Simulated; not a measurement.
**AlFH₄OSi: one molecule under many settings**

Aim: run AlFH₄OSi under a spread of inputs, and see what each costs and gives.

Computed with an electronic-structure code, Gaussian basis. Level: the settings change from run to run.

## Step 1: The molecule

The geometry comes from an earlier relaxation with PBE0-D4 in a triple-zeta def2 set; it is a stationary point, not always the lowest conformer.

SMILES `[F][AlH][O][SiH3]`, 8 atoms, charge 0, spin multiplicity 1.

Atoms are counted from 1 here; the program's logs count them from 0.

Bond lengths: F1–Al2 1.644 Å, Al2–O3 1.670 Å, Al2–H5 1.562 Å, O3–Si4 1.628 Å, Si4–H6 1.486 Å, Si4–H7 1.486 Å, Si4–H8 1.486 Å. Angles: F1–Al2–O3 119.0°, F1–Al2–H5 119.1°, O3–Al2–H5 121.8°, Al2–O3–Si4 168.5°, O3–Si4–H6 109.6°, O3–Si4–H7 109.6°, O3–Si4–H8 110.6°, H6–Si4–H7 109.1°, H6–Si4–H8 109.0°, H7–Si4–H8 109.0°.

## Step 2: PBEsol/cc-pVDZ

Options: unrestricted orbitals, atoms shaken by 0.03 Å, a point charge of 0.50 e beside it, D4 dispersion, high accuracy.

The input, in.yaml:

```yaml
crystal:
  periodic: [false, false, false]
  atoms:
    - {symbol: F, position_ang: [-1.327583, -2.084531, 1.437299]}
    - {symbol: Al, position_ang: [-0.697757, -0.593213, 1.542281]}
    - {symbol: O, position_ang: [-0.066285, 0.128769, 0.271753]}
    - {symbol: Si, position_ang: [0.607592, 0.482509, -1.281287]}
    - {symbol: H, position_ang: [-0.905038, 0.159743, 2.941065]}
    - {symbol: H, position_ang: [-0.349882, 1.406270, -1.942630]}
    - {symbol: H, position_ang: [1.863735, 1.179661, -0.972535]}
    - {symbol: H, position_ang: [0.859669, -0.698145, -2.022944]}
basis:
  gaussian: {orbitals: cc-pVDZ, point_charges: [{charge: 0.50, position_ang: [6.401, 0.252, -0.380]}]}
magnetization: {spin_polarized: true, initial_magnetization: 0}
hamiltonian: {xc: {name: PBEsol}, dispersion: d4}
accuracy: high
output: {forces: true}
```

Run with:

```
$ dft run in.yaml --threads 2 --pin off --events-out ev --progress --plain --max-ram 22528MiB --backend cpu
```

Standard output (excerpt; [...] marks lines left out):

```text
Functional definition: PBEsol
  name "PBEsol"
  cite "Perdew et al., Phys. Rev. Lett. 100, 136406 (2008) doi:10.1103/PhysRevLett.100.136406"
  cite "Perdew, Burke & Ernzerhof, Phys. Rev. Lett. 77, 3865 (1996) doi:10.1103/PhysRevLett.77.3865"
  parent pbesol
[...]
1894 factors; integrals over basis functions are off by at most 3.8e-9 eV
[...]
mean field -19250.93884949 eV, -707.4589539638 hartree, gradient 2.5e-8 eV, S^2 0.000000; 0 other end points of the search recorded, 0 dependent functions left out
[...]
reference -19250.93885377 eV, -707.4589541211 hartree; 24, 24 occupied and 60, 60 virtual orbitals, 1894 factors
Total energy: -19250.98609254 eV, -707.4606901137 hartree
Atom 0 at    -1.327583    -2.084531     1.437299 Å, force    -0.845902    -2.365231    -0.217553 eV/Å
Atom 1 at    -0.697757    -0.593213     1.542281 Å, force    -1.204259     0.457289     3.859248 eV/Å
Atom 2 at    -0.066285     0.128769     0.271753 Å, force     2.240932     1.980761    -4.405462 eV/Å
Atom 3 at     0.607592     0.482509    -1.281287 Å, force    -1.209322     0.982736     2.264265 eV/Å
Atom 4 at    -0.905038     0.159743     2.941065 Å, force     0.151739    -0.057542    -0.122367 eV/Å
Atom 5 at    -0.349882     1.406270    -1.942630 Å, force    -0.171709     0.182242    -0.334198 eV/Å
Atom 6 at     1.863735     1.179661    -0.972535 Å, force     0.752531     0.376657    -0.042632 eV/Å
Atom 7 at     0.859669    -0.698145    -2.022944 Å, force     0.282618    -1.560187    -1.002948 eV/Å
Dipole moment:     0.146847     0.195167    -0.234469 e Å
```

Wall time 6 s (2 threads of AMD EPYC 7R13, shared host).

Largest force 5.325 eV/Å, dipole 1.63 D, ⟨S²⟩ 0.000.

## Step 3: wB97X-V/aug-pcseg-2

Set apart from the defaults: charge +1, multiplicity 2, a grid of angular degree 23, the search for lower states set to light.

The input, in.yaml:

```yaml
crystal:
  periodic: [false, false, false]
  atoms:
    - {symbol: F, position_ang: [-1.336382, -2.139089, 1.415323]}
    - {symbol: Al, position_ang: [-0.738873, -0.613719, 1.556609]}
    - {symbol: O, position_ang: [-0.020950, 0.101820, 0.229635]}
    - {symbol: Si, position_ang: [0.613745, 0.516546, -1.211390]}
    - {symbol: H, position_ang: [-0.859132, 0.126426, 2.927139]}
    - {symbol: H, position_ang: [-0.329494, 1.409921, -1.933223]}
    - {symbol: H, position_ang: [1.898294, 1.233578, -1.001266]}
    - {symbol: H, position_ang: [0.864892, -0.692582, -2.038726]}
basis:
  gaussian: {orbitals: aug-pcseg-2, final_grid: {core_spheres: 8, valence_spheres: 7, degree: 23}}
total_charge: 1
magnetization: {spin_polarized: true, initial_magnetization: 1}
hamiltonian: {xc: {name: wB97X-V}}
scf: {lower_state_search: light}
output: {forces: true}
```

Run with:

```
$ dft run in.yaml --threads 2 --pin off --events-out ev --progress --plain --max-ram 22528MiB --backend cuda --devices 0, --max-vram 18GiB
```

Standard output (excerpt; [...] marks lines left out):

```text
Functional definition: wB97X-V
  name "wB97X-V"
  cite "Mardirossian & Head-Gordon, Phys. Chem. Chem. Phys. 16, 9904 (2014) doi:10.1039/C3CP54374A"
  cite "Becke, J. Chem. Phys. 107, 8554 (1997) doi:10.1063/1.475007"
  cite "Vydrov & Van Voorhis, J. Chem. Phys. 133, 244103 (2010) doi:10.1063/1.3521275"
[...]
      + integral(e_c_pw_opposite_spin*poly(b97_u_opposite, cos0, cos1)) + vv10(b, c)
1296 factors; their error is unknown
531 factors; integrals over basis functions are off by at most 3.8e-5 eV
[...]
mean field -19295.67533218 eV, -709.1029893791 hartree, gradient 1.3e-7 eV, S^2 0.763056; 4 other end points of the search recorded, 0 dependent functions left out
[...]
reference -19295.67532926 eV, -709.1029892717 hartree; 24, 23 occupied and 260, 261 virtual orbitals, 1296 factors
Total energy: -19295.67532926 eV, -709.1029892717 hartree
Atom 0 at    -1.336382    -2.139089     1.415323 Å, force     0.355322     0.506201    -0.444040 eV/Å
Atom 1 at    -0.738873    -0.613719     1.556609 Å, force    -1.556939    -1.552954     2.817551 eV/Å
Atom 2 at    -0.020950     0.101820     0.229635 Å, force     1.270932     0.184238    -2.209309 eV/Å
Atom 3 at     0.613745     0.516546    -1.211390 Å, force    -1.439788     2.262982    -0.155736 eV/Å
Atom 4 at    -0.859132     0.126426     2.927139 Å, force     0.194308     0.246919    -0.258459 eV/Å
Atom 5 at    -0.329494     1.409921    -1.933223 Å, force     0.100627    -0.333899     0.101756 eV/Å
Atom 6 at     1.898294     1.233578    -1.001266 Å, force     0.675991    -0.302971     0.212055 eV/Å
Atom 7 at     0.864892    -0.692582    -2.038726 Å, force     0.399546    -1.010517    -0.063819 eV/Å
Dipole moment:     0.692673     0.699207    -0.756058 e Å
```

Run time: 8 s. Hardware: 1 × H100 (card shared with other runs) with 2 threads of AMD EPYC 7R13, shared host; peak host memory 0.93 GiB.

Largest force 3.574 eV/Å, ⟨S²⟩ 0.763.

## Step 4: SVWN5/x2c-TZVPPall

This run has unrestricted orbitals, atoms shaken by 0.03 Å.

The input, in.yaml:

```yaml
crystal:
  periodic: [false, false, false]
  atoms:
    - {symbol: F, position_ang: [-1.363998, -2.144837, 1.365203]}
    - {symbol: Al, position_ang: [-0.780401, -0.621696, 1.551715]}
    - {symbol: O, position_ang: [0.002758, 0.094767, 0.212059]}
    - {symbol: Si, position_ang: [0.541925, 0.532730, -1.172952]}
    - {symbol: H, position_ang: [-0.857842, 0.130943, 2.918023]}
    - {symbol: H, position_ang: [-0.322044, 1.418490, -1.928248]}
    - {symbol: H, position_ang: [1.893577, 1.235901, -1.020042]}
    - {symbol: H, position_ang: [0.896958, -0.717575, -1.987617]}
basis:
  gaussian: {orbitals: x2c-TZVPPall}
magnetization: {spin_polarized: true, initial_magnetization: 0}
hamiltonian: {xc: {name: SVWN5}}
```

Run with:

```
$ dft run in.yaml --threads 2 --pin off --events-out ev --progress --plain --max-ram 22528MiB --backend cpu
```

Standard output:

```text
Functional definition: SVWN5
  name "SVWN5"
  cite "Dirac, Proc. Camb. Phil. Soc. 26, 376 (1930) doi:10.1017/S0305004100016108"
  cite "Slater, Phys. Rev. 81, 385 (1951) doi:10.1103/PhysRev.81.385"
  cite "Vosko, Wilk & Nusair, Can. J. Phys. 58, 1200 (1980) doi:10.1139/p80-159"
  exchange = slater_x
  correlation = vwn5_c
1112 factors; their error is unknown
mean field evaluation 1: about -19239.9704 eV, gradient 5.5e1 eV
mean field evaluation 2: about -19177.1304 eV, gradient 1.3e2 eV
mean field evaluation 4: about -19249.0184 eV, gradient 1.6e1 eV
mean field evaluation 8: about -19249.7382 eV, gradient 1.5e-1 eV
mean field evaluation 16: about -19249.7206 eV, gradient 5.7e-5 eV
mean field -19249.72058833 eV, -707.4141836919 hartree, gradient 5.7e-5 eV, S^2 0.000000; 0 other end points of the search recorded, 0 dependent functions left out
reference -19249.72063320 eV, -707.4141853407 hartree; 24, 24 occupied and 178, 178 virtual orbitals, 1112 factors
Total energy: -19249.72063320 eV, -707.4141853407 hartree
Relativity: scalar
```

Run time: 2.5 s. Hardware: 2 threads of AMD EPYC 7R13, shared host.

⟨S²⟩ 0.000.

## Step 5: r2SCANh/def2-mTZVPP

This run has D3(BJ) with three-body dispersion.

The input, in.yaml:

```yaml
crystal:
  periodic: [false, false, false]
  atoms:
    - {symbol: F, position_ang: [-1.336382, -2.139089, 1.415323]}
    - {symbol: Al, position_ang: [-0.738873, -0.613719, 1.556609]}
    - {symbol: O, position_ang: [-0.020950, 0.101820, 0.229635]}
    - {symbol: Si, position_ang: [0.613745, 0.516546, -1.211390]}
    - {symbol: H, position_ang: [-0.859132, 0.126426, 2.927139]}
    - {symbol: H, position_ang: [-0.329494, 1.409921, -1.933223]}
    - {symbol: H, position_ang: [1.898294, 1.233578, -1.001266]}
    - {symbol: H, position_ang: [0.864892, -0.692582, -2.038726]}
basis:
  gaussian: {orbitals: def2-mTZVPP}
hamiltonian: {xc: {name: r2SCANh}, dispersion: d3bjatm}
output: {forces: true}
```

Same command.

Standard output (excerpt; [...] marks lines left out):

```text
Functional definition: r2SCANh
  name "r2SCANh"
  cite "Bursch, Neugebauer, Ehlert & Grimme, J. Chem. Phys. 156, 134105 (2022) doi:10.1063/5.0086040"
  cite "Furness, Kaplan, Ning, Perdew & Sun, J. Phys. Chem. Lett. 11, 8208 (2020) doi:10.1021/acs.jpclett.0c02405"
  cite "Furness, Kaplan, Ning, Perdew & Sun, J. Phys. Chem. Lett. 11, 9248 (2020) doi:10.1021/acs.jpclett.0c03077"
  parent r2scan
[...]
1010 factors; their error is unknown
[...]
mean field -19306.35995771 eV, -709.4956421250 hartree, gradient 1.7e-5 eV, S^2 0.000000; 0 other end points of the search recorded, 0 dependent functions left out
[...]
reference -19306.35997158 eV, -709.4956426346 hartree; 24, 24 occupied and 93, 93 virtual orbitals, 1010 factors
Total energy: -19306.39888059 eV, -709.4970725143 hartree
Atom 0 at    -1.336382    -2.139089     1.415323 Å, force    -0.053488    -0.143086    -0.019597 eV/Å
Atom 1 at    -0.738873    -0.613719     1.556609 Å, force     0.000785     0.109727     0.141993 eV/Å
Atom 2 at    -0.020950     0.101820     0.229635 Å, force     0.010986     0.043456     0.020376 eV/Å
Atom 3 at     0.613745     0.516546    -1.211390 Å, force     0.064714     0.030853    -0.168696 eV/Å
Atom 4 at    -0.859132     0.126426     2.927139 Å, force     0.002827    -0.022024    -0.037635 eV/Å
Atom 5 at    -0.329494     1.409921    -1.933223 Å, force     0.051890    -0.044774     0.036970 eV/Å
Atom 6 at     1.898294     1.233578    -1.001266 Å, force    -0.067400    -0.036966    -0.013877 eV/Å
Atom 7 at     0.864892    -0.692582    -2.038726 Å, force    -0.010314     0.062814     0.040466 eV/Å
Dipole moment:     0.081402     0.217086     0.035233 e Å
```

Wall time 3.5 s (2 threads of AMD EPYC 7R13, shared host).

Largest force 0.183 eV/Å, dipole 1.13 D.

## Step 6: B97/def2-SVPD

Set apart from the defaults: charge -1, multiplicity 2.

Changes to in.yaml since step 5:

```diff
@@ -12,4 +12,6 @@
 basis:
-  gaussian: {orbitals: def2-mTZVPP}
-hamiltonian: {xc: {name: r2SCANh}, dispersion: d3bjatm}
+  gaussian: {orbitals: def2-SVPD}
+total_charge: -1
+magnetization: {spin_polarized: true, initial_magnetization: 1}
+hamiltonian: {xc: {name: B97}}
 output: {forces: true}
```

Same command.

Standard output (excerpt; [...] marks lines left out):

```text
Functional definition: B97
  name "B97"
  cite "Becke, J. Chem. Phys. 107, 8554 (1997) doi:10.1063/1.475007"
[...]
      + integral(e_c_pw_opposite_spin*poly(b97_u_opposite, cos0, cos1, cos2))
1101 factors; their error is unknown
[...]
mean field -19295.69753315 eV, -709.1038052499 hartree, gradient 7.1e-6 eV, S^2 0.750572; 6 other end points of the search recorded, 0 dependent functions left out
[...]
reference -19295.69758986 eV, -709.1038073338 hartree; 25, 24 occupied and 101, 102 virtual orbitals, 1101 factors
Total energy: -19295.69758986 eV, -709.1038073338 hartree
Atom 0 at    -1.336382    -2.139089     1.415323 Å, force    -0.651739    -1.560990     0.029997 eV/Å
Atom 1 at    -0.738873    -0.613719     1.556609 Å, force     0.058017     0.709228     0.642364 eV/Å
Atom 2 at    -0.020950     0.101820     0.229635 Å, force     0.244459     0.441023    -0.242493 eV/Å
Atom 3 at     0.613745     0.516546    -1.211390 Å, force     0.154158     0.065655    -0.332886 eV/Å
Atom 4 at    -0.859132     0.126426     2.927139 Å, force    -0.030881     0.164276     0.373922 eV/Å
Atom 5 at    -0.329494     1.409921    -1.933223 Å, force    -0.079850     0.161925    -0.186014 eV/Å
Atom 6 at     1.898294     1.233578    -1.001266 Å, force     0.219645     0.138245    -0.071700 eV/Å
Atom 7 at     0.864892    -0.692582    -2.038726 Å, force     0.086192    -0.119363    -0.213192 eV/Å
Dipole moment:     0.365084     0.390297    -0.611404 e Å
```

Run time: 28 s. Hardware: 2 threads of AMD EPYC 7R13, shared host; peak memory 0.54 GiB.

Largest force 1.692 eV/Å, ⟨S²⟩ 0.751.

(Part 1 of 2 ends here.)
